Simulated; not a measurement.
# YbP (Fm-3m): equation of state, part 4 of 4

How stiff is YbP (Fm-3m)? Energies and pressures are computed at volumes on both sides of the relaxed cell and fitted.

DFT PBE+U (U_eff = 6 eV on Yb 4f), scalar-relativistic, plane waves, PAW.

**5. Scaling the volume by 1.040**

The input, input.yaml:

```yaml
crystal:
  lattice:
    - [0.0, 2.8962596822, 2.8962596822]
    - [2.8962596822, 0.0, 2.8962596822]
    - [2.8962596822, 2.8962596822, 0.0]
  atoms:
    - { symbol: Yb, position: [0.5, 0.5, 0.5], spin: 0.05 }
    - { symbol: P, position: [0.0, 0.0, 0.0] }
basis:
  ecutwfc: 300
  ecutrho_ratio: 4
kpoints:
  mp_grid: { grid: [6, 6, 6] }
hamiltonian:
  xc: pbe
  hubbard:
    sites:
      - { species: Yb, l: f, u_eff: 6.0, starting_ns: start.occupation_matrices }
    ns_hold: { iters: 6 }
scf:
  occupations: { method: gaussian, width: 0.05 }
  lower_state_search: "off"
output:
  forces: true
  stress: true
  eigenvalues: true
  populations: true
  hubbard: { sites: [{ species: Yb, l: f }] }
magnetization:
  spin_polarized: true
```

The open shells start from the occupation matrices of the run at the neighbouring geometry (file start.occupation_matrices).

Launch:

```console
$ dft run input.yaml --threads 1 --pin off --max-ram 2560MiB --backend cpu --events-out ev --progress --plain --runs-dir out
```

Output:

```text
Warning: basis.ecutwfc = 300 eV is below the records' recommended 420 eV, and the density's cutoff is lower with it unless basis.ecutrho_ratio is high enough to keep the records' density cutoff: compare with a run at a higher cutoff
Warning: basis.ecutrho_ratio = 4 (ecutrho = 1200 eV) is below the records' recommended 1680 eV
Warning: RAYON_NUM_THREADS=1 ignored (pool sized by the plan → 1); use --threads N
Yb: projections on atomic orbitals take those of the free atom [Kr 4d10] 4f14 5s2 5p6 5d0 6s2, of charge +0.00 (hamiltonian.pseudopotentials.projection_atoms); the dataset's partial waves leave at most 1.5e-4 of an orbital's norm unspanned inside its sphere
P: projections on atomic orbitals take those of the free atom [Ne] 3s2 3p3, of charge +0.00 (hamiltonian.pseudopotentials.projection_atoms); the dataset's partial waves leave at most 1.0e-7 of an orbital's norm unspanned inside its sphere
hamiltonian.hubbard.sites[].starting_ns: atoms 0 take their starting occupation matrices from start.occupation_matrices, whose run converged (SHA-256 )
Engine: dft, aarch64-unknown-linux-gnu
Pseudopotentials: kind: paw
Pseudopotential: Yb, paw, valence charge 24, recommended cutoff 420 eV (normal), Yb.paw
Pseudopotential: P, paw, valence charge 5, recommended cutoff 420 eV (normal), P.paw
Functional definition: PBE
  parameter kappa = 0.804
  parameter beta = 0.06672455060314922
  exchange = pbe_x(kappa = kappa, mu = beta*pi^2/3)
  correlation = pbe_c(beta = beta)
Crystal: 2 atoms, lattice volume = 48.590 Å³
Basis set: ecut = 300 eV, 537 PW (Γ), exchange–correlation on 48×48×48 points (8 copies of the dense FFT grid, shifted against one another)
Bands: 19, of which v1, the nominal top of the filled ones, is band 15 counted from 1 (14 counted from 0)
Symmetry: 48 space group operations
Space group: Fm-3m (ITA 225), of the structure as read, at distance tolerance 3.6e-5 Å
Magnetic group: BNS 225.116 (UNI 1618), of the structure as read, at distance tolerance 3.6e-5 Å
k-points: 16 of 216
Non-local potential: Yb, projectors of the file, l = 0: 3, l = 1: 2, l = 2: 2, l = 3: 3
Non-local potential: P, projectors of the file, l = 0: 2, l = 1: 2, l = 2: 2
PAW form: soft (Blöchl's): semilocal exchange-correlation on the pseudo side does not see the compensation charge
PAW one-centre angular grid: Yb, 590 points (default); XC on 64 Gauss nodes
PAW one-centre angular grid: P, 110 points (default); XC on 64 Gauss nodes
Initial density: superposition of atomic densities (chi_scale 0.1, normalization cell)
Starting moments: Σ|m| = 0.05 μB on 1 of 2 sites
Initial wavefunctions: pseudopotential atomic-orbital guess
Functional: x = pbe(κ = 0.804, μ = 0.2195149727645171), c = pbe(β = 0.06672455060314922)
iter 1 solved again at ethr=1.56e-3 eV; its pass at ethr=3.10e-3 eV (dr2=4.51e-1 eV) is discarded
SCF iter   1: F=—  HF=-14552.079275 eV  |F-HF|=—  |Δ(HF+E_count)|=         —  Δρ=1.35e-2 (↑1.19e-2 ↓1.35e-2)  dr2=4.45e-1  dr2_m=1.93e-3  M=0.009 μB ∫|m|=0.009 μB  β_m=0.30  ethr=1.56e-3  ⟨swp⟩=1.0  Hψ=3543  notcnv=0
preconditioner: auto → none  [insulator: Δε(μ)=0.065 eV  Ē_g=11.351 eV  σ=0.050 eV  W_gap=0.64  n_scr=14 (ndim 8)  ℏωp=27.7 eV  f_vac=0.000  D(μ)=1.91/eV (n_scr^D=14)  ε∞_Penn≈6.9]
SCF iter   2: F=—  HF=-14552.007422 eV  |F-HF|=—  |Δ(HF+E_count)|=   7.19e-2  Δρ=8.48e-3 (↑6.85e-3 ↓8.48e-3)  dr2=1.15e-1  dr2_m=1.18e-3  M=0.005 μB ∫|m|=0.005 μB  β_m=0.30  ethr=1.54e-3  ⟨swp⟩=2.2  Hψ=1016  notcnv=0
SCF iter   3: F=—  HF=-14552.013338 eV  |F-HF|=—  |Δ(HF+E_count)|=   5.92e-3  Δρ=4.41e-3 (↑4.41e-3 ↓3.24e-3)  dr2=1.96e-2  dr2_m=5.86e-4  M=0.005 μB ∫|m|=0.005 μB  β_m=0.30  ethr=3.98e-4  ⟨swp⟩=2.4  Hψ=1172  notcnv=0  defer=4
SCF iter   4: F=—  HF=-14552.018424 eV  |F-HF|=—  |Δ(HF+E_count)|=   5.09e-3  Δρ=5.58e-3 (↑3.92e-3 ↓5.58e-3)  dr2=4.25e-2  dr2_m=3.94e-4  M=0.002 μB ∫|m|=0.002 μB  β_m=0.30  ethr=6.76e-5  ⟨swp⟩=2.4  Hψ=1231  notcnv=0  defer=4
SCF iter   5: F=—  HF=-14552.015836 eV  |F-HF|=—  |Δ(HF+E_count)|=   2.59e-3  Δρ=1.09e-3 (↑1.09e-3 ↓2.85e-4)  dr2=3.94e-4  dr2_m=1.91e-4  M=0.003 μB ∫|m|=0.003 μB  β_m=0.30  ethr=6.76e-5  ⟨swp⟩=2.5  Hψ=1224  notcnv=0  defer=8
SCF iter   6: F=—  HF=-14552.015833 eV  |F-HF|=—  |Δ(HF+E_count)|=   2.78e-6  Δρ=9.07e-4 (↑9.07e-4 ↓1.47e-4)  dr2=3.66e-4  dr2_m=1.06e-4  M=0.002 μB ∫|m|=0.002 μB  β_m=0.30  ethr=1.36e-6  ⟨swp⟩=1.8  Hψ=858  notcnv=0  defer=8
SCF iter   7: F=—  HF=-14552.015792 eV  |F-HF|=—  |Δ(HF+E_count)|=   4.06e-5  Δρ=3.96e-4 (↑3.45e-4 ↓3.96e-4)  dr2=1.96e-6  dr2_m=6.11e-5  M=0.001 μB ∫|m|=0.001 μB  β_m=0.30  ethr=1.26e-6  ⟨swp⟩=1.9  Hψ=893  notcnv=0  defer=8
Mixer restart at iter 7: flushing history
spin-set hold released at iteration 7 (site moments contracting): the magnetisation degrees of freedom join the quasi-Newton model from the next iteration; the mixer history was flushed
SCF iter   8: F=—  HF=-14552.015803 eV  |F-HF|=—  |Δ(HF+E_count)|=         —  Δρ=2.81e-4 (↑2.57e-4 ↓2.81e-4)  dr2=5.60e-7  dr2_m=3.21e-5  M=0.001 μB ∫|m|=0.001 μB  β_m=0.30  ethr=6.77e-9  ⟨swp⟩=2.2  Hψ=967  notcnv=0  defer=8
SCF iter   9: F=—  HF=-14552.015807 eV  |F-HF|=—  |Δ(HF+E_count)|=   4.18e-6  Δρ=2.15e-4 (↑1.83e-4 ↓2.15e-4)  dr2=6.74e-7  dr2_m=1.76e-5  M=0.001 μB ∫|m|=0.001 μB  β_m=0.65  ethr=1.93e-9  ⟨swp⟩=2.3  Hψ=976  notcnv=0  defer=8
SCF iter  10: F=—  HF=-14552.015820 eV  |F-HF|=—  |Δ(HF+E_count)|=   1.31e-5  Δρ=1.69e-4 (↑1.69e-4 ↓1.58e-4)  dr2=5.03e-5  dr2_m=1.92e-8  M=0.000 μB ∫|m|=0.000 μB  β_m=0.39  ethr=1.93e-9  ⟨swp⟩=3.1  Hψ=1245  notcnv=0  defer=8
SCF iter  11: F=—  HF=-14552.015812 eV  |F-HF|=—  |Δ(HF+E_count)|=   8.41e-6  Δρ=7.46e-6 (↑7.46e-6 ↓4.94e-6)  dr2=3.60e-8  dr2_m=1.05e-8  M=0.000 μB ∫|m|=0.000 μB  β_m=0.69  ethr=3.45e-10  ⟨swp⟩=5.6  Hψ=3402  notcnv=0
iter 12 did not close the SCF: its close was put off for a magnetic moment that had not settled (scf_convergence_deferred on its scf_iter line)
SCF iter  12: F=-14552.015812 eV  HF=-14552.015812 eV  |F-HF|=4.02e-8  |Δ(HF+E_count)|=   5.45e-8  Δρ=7.71e-6 (↑7.71e-6 ↓2.96e-6)  dr2=3.86e-8  dr2_m=6.06e-9  M=0.000 μB ∫|m|=0.000 μB  β_m=0.85  ethr=1.24e-10  ⟨swp⟩=3.5  Hψ=1688  notcnv=0
iter 13 did not close the SCF: its close was put off for a magnetic moment that had not settled (scf_convergence_deferred on its scf_iter line)
SCF iter  13: F=-14552.015812 eV  HF=-14552.015812 eV  |F-HF|=2.64e-10  |Δ(HF+E_count)|=   9.82e-9  Δρ=1.03e-6 (↑5.70e-7 ↓1.03e-6)  dr2=1.19e-10  dr2_m=2.72e-10  M=0.000 μB ∫|m|=0.000 μB  β_m=0.84  ethr=1.24e-10  ⟨swp⟩=2.2  Hψ=2017  notcnv=0
SCF iter  14: F=-14552.015812 eV  HF=-14552.015812 eV  |F-HF|=1.71e-10  |Δ(HF+E_count)|=  3.86e-10  Δρ=4.33e-7 (↑4.33e-7 ↓2.24e-7)  dr2=1.46e-10  dr2_m=2.00e-11  M=0.000 μB ∫|m|=0.000 μB  ethr=1.00e-12  ⟨swp⟩=1.2  Hψ=1756  notcnv=0
WARN: the starting moments were not kept: the SCF closed with an absolute magnetisation of 8.8e-6 μB, where they sum to 0.05 μB in size (1 site). That is at most 0.1 of that sum. Measured as dr2_m measures the in/out step, that magnetisation stands 1.2e-11 eV from none, at or under the dr2_threshold of 1.0e-7 eV: it is no larger than a step whose dr2_m would equal this threshold. The system may hold no moment; this SCF shows only that its start led to no more than that. To try another start: raise the starting moments (crystal.atoms[].spin, magnetization.per_species, magnetization.initial_magnetization, or on a non-collinear deck that types none of these the spinor_matrix: blocks that start its atoms; where the total moment is fixed, keep their sum and leave initial_magnetization as it is; typed ones take the place of any that the run laid by itself, positive ones on a crystal's lanthanoids without a Hubbard term where scf.initial_density.shell_occupations: [] is typed) or, if the notice of its spin-set hold's release reads "site moments contracting" or "site moments show no strong build", lengthen the hold (scf.mixing.spin_hold: { on: { confirm: 4 } }). Each may lead to a state that holds a moment. A second SCF, from the converged charge density, with the starting moments and any scf.initial_density.shell_occupations laid on it anew, would have followed, and was not run: the deck does not ask for one (magnetization.retry_lost_moments is false, the default). To let it run, set magnetization.retry_lost_moments: true and run the deck again, where that key's refused combinations let it; where memory then withholds it, that run's warning says so.
SCF 1 converged in 14 iterations: F = -14552.015812 eV  dr2 = 1.46e-10
SCF converged after 14 iterations
Magnetization: 0.0000 μB (14.5000 up, 14.5000 down)
Absolute magnetization: 0.0000 μB (∫|ρ↑−ρ↓|, with the PAW one-centre terms)
Spin contamination: 0.0000 ħ² per cell (⟨S²⟩ above its minimum at these occupations)
Per-site moments (μB) at R_I (Å): [(5.643289465812079e-7, 1.1947071189075), (6.075329340481542e-6, 1.1947071189075)]
Free energy (F): -14552.015812 eV
Harris-Foulkes:  -14552.015812 eV  (|F-HF|=1.71e-10)
Internal energy: -14552.013872 eV  (E = F + TS)
E sigma→0 (E₀):  -14552.014842 eV
Entropy (-TS):   -0.001939 eV (-0.970 meV/atom)
Fermi energy:    9.232647 eV
--- Per-component energies (eV) ---
  E_band       = -0.929478
  E_kinetic    = 424.752170
  E_local      = -6518.623916  (includes V_loc(G=0)·N_el)
  E_nonlocal   = 590.692659
  E_hartree    = 2854.499660
  E_xc         = -225.066979
  E_vxc        = -264.482986  (∫ρ·V_xc dr)
  E_hubbard    = 0.524081  (on-site DFT+U / exact-exchange correction)
  E_vhub       = -40.418379  (the Hubbard potential's part of the band-sum identity)
  E_paw        = -7928.758571  (= ΣΔE_a)
  E_vpaw       = 98.150993  (= ΣTr[D̂ρ^β])
  E_aug_tail   = 0.000028  (compensation charges beyond the density's cutoff)
  E_ewald      = -3750.033003
  E_smearing   = -0.001939  (= −TS)
  E_closure    = -0.000000  (closes the sum)
  Σ components = -14552.015812   (vs F -14552.015812, Δ=0.00e0)
--- Specified on-site occupations, and those of the state reported ---
  electrons in the specified blocks: 13.8160 specified, 13.8222 found
  site 0 (l=f) ↑: largest change of an orbital's occupation 0.0007; electrons 6.9080 specified, 6.9111 found; spectral distance 0.0013
  site 0 (l=f) ↓: largest change of an orbital's occupation 0.0007; electrons 6.9080 specified, 6.9111 found; spectral distance 0.0013
--- Forces (eV/Å), atoms counted from 1 ---
  atom   1  Yb     0.00000000    -0.00000000     0.00000000
  atom   2  P     -0.00000000     0.00000000    -0.00000000
  max |Σ_I F_I| component: 1.28e-28 eV/Å
--- Stress (GPa, compression-positive) ---
       -2.071878      -0.000000      -0.000000
        0.000000      -2.071878       0.000000
        0.000000       0.000000      -2.071878
  P = ⅓ Tr σ = -2.0719 GPa (-20.719 kbar)
--- Band table (eV; the first three rows and the last of 32) ---
  k-point 0 ↑: bands = ["-40.0947", "-12.4803", "-12.4803", "-12.4803", "-0.4084", "7.9104", "7.9104", "7.9104", "8.0341", "8.1499", "8.1499", "8.1499", "10.5691", "10.5691", "10.5691", "12.8412", "12.8412", "12.8412", "13.6419"]
  k-point 1 ↑: bands = ["-40.0939", "-12.5250", "-12.4846", "-12.4846", "-0.1172", "7.7239", "7.9294", "7.9294", "8.0396", "8.1266", "8.1266", "8.1474", "9.1890", "9.8455", "9.8455", "13.0223", "13.3782", "13.3782", "14.8578"]
  k-point 2 ↑: bands = ["-40.0918", "-12.6123", "-12.4933", "-12.4933", "0.5812", "6.6705", "8.0214", "8.0214", "8.0591", "8.0873", "8.0873", "8.1489", "8.2951", "8.9193", "8.9193", "13.4952", "14.6747", "14.6747", "16.7417"]
  k-point 15 ↓: bands = ["-40.0894", "-12.6015", "-12.5589", "-12.5421", "0.8320", "7.6006", "7.6460", "7.8412", "8.0950", "8.1158", "8.1451", "8.1613", "8.1771", "8.5639", "8.6653", "12.5796", "14.3447", "15.4833", "16.4367"]
Occupation matrices written to <dir>
--- Löwdin populations: 2 sites ---
  site symbol       q [e]    m [muB]
     0     Yb     23.9706    -0.0000
     1      P      4.9953     0.0000
  spilling = 0.001176 (of n_electrons = 29.000000)
--- Occupation matrices: 1 shell (run DFT+U table (all-electron-ortho-atomic); ε = 1.50e-4) ---
  Yb0 f_4F: site group Oh (m-3m)
  Yb0 f_4F up     Tr n = 6.9111  λ = 0.978 0.978 0.978 0.992 0.992 0.992 0.998  [3× z3 0.33 (T1u 1.00) T1u(1.00) | 3× z(x2-y2) 0.33 (T2u 1.00) T2u(1.00) | xyz 1.00 (A2u 1.00) A2u(1.00)]
  Yb0 f_4F dn     Tr n = 6.9111  λ = 0.978 0.978 0.978 0.992 0.992 0.992 0.998  [3× z3 0.33 (T1u 1.00) T1u(1.00) | 3× z(x2-y2) 0.33 (T2u 1.00) T2u(1.00) | xyz 1.00 (A2u 1.00) A2u(1.00)]
  specified occupation → Yb0 f_4F up: matrix, ‖Δ‖_F = 0.0013, Tr Δ = -0.0031, displaced = 0.0016, d_λ = 0.0013; orbital distance = 0.0000
  specified occupation → Yb0 f_4F dn: matrix, ‖Δ‖_F = 0.0013, Tr Δ = -0.0031, displaced = 0.0016, d_λ = 0.0013; orbital distance = 0.0000
  Tr n, λ and their labels are of the run-group-symmetrised matrices; stabiliser: 96 of 96 elements of G0×{1,Θ} (closed), max defect 3.6e-7 at τ = 3.2e-5
```

Wall time 3.4 s (1 thread of Arm Neoverse V1, shared host); peak memory 0.3 GiB.

In short: volume 24.295 Å³/atom, pressure -2.07 GPa, a metal on this mesh, no moment left.

**6. The fit**

Energies have the smearing extrapolated to zero and count from the lowest point.

| volume (Å³/atom) | energy (meV/atom) | pressure (GPa) | gap (eV) |
| --- | --- | --- | --- |
| 22.426 | 6.59 | 2.33 | metal |
| 22.893 | 3.36 | 1.09 | metal |
| 23.360 | 0.00 | -0.07 | metal |
| 23.828 | 2.67 | -1.16 | metal |
| 24.295 | 8.20 | -2.07 | metal |

volume (Å³/atom), energy (meV/atom) and a bar:
```
    22.43        6.6 ########################
    22.89        3.4 ############
    23.36        0.0 
    23.83        2.7 ##########
    24.29        8.2 ##############################
```

**7. Results**

This closing draws on all 4 parts.

| quantity | value |
| --- | --- |
| fit | poor, no modulus quoted |

In words: These are values at 0 K without zero-point motion. A run loses the moments it was seeded with; other starts can end magnetic. Spin–orbit coupling is left out, though the cell holds Yb; it splits the 4f levels.

These runs use a low cutoff (300 eV) and a coarse mesh on purpose, to show what cheap settings give: their numbers aren't properties of the material.
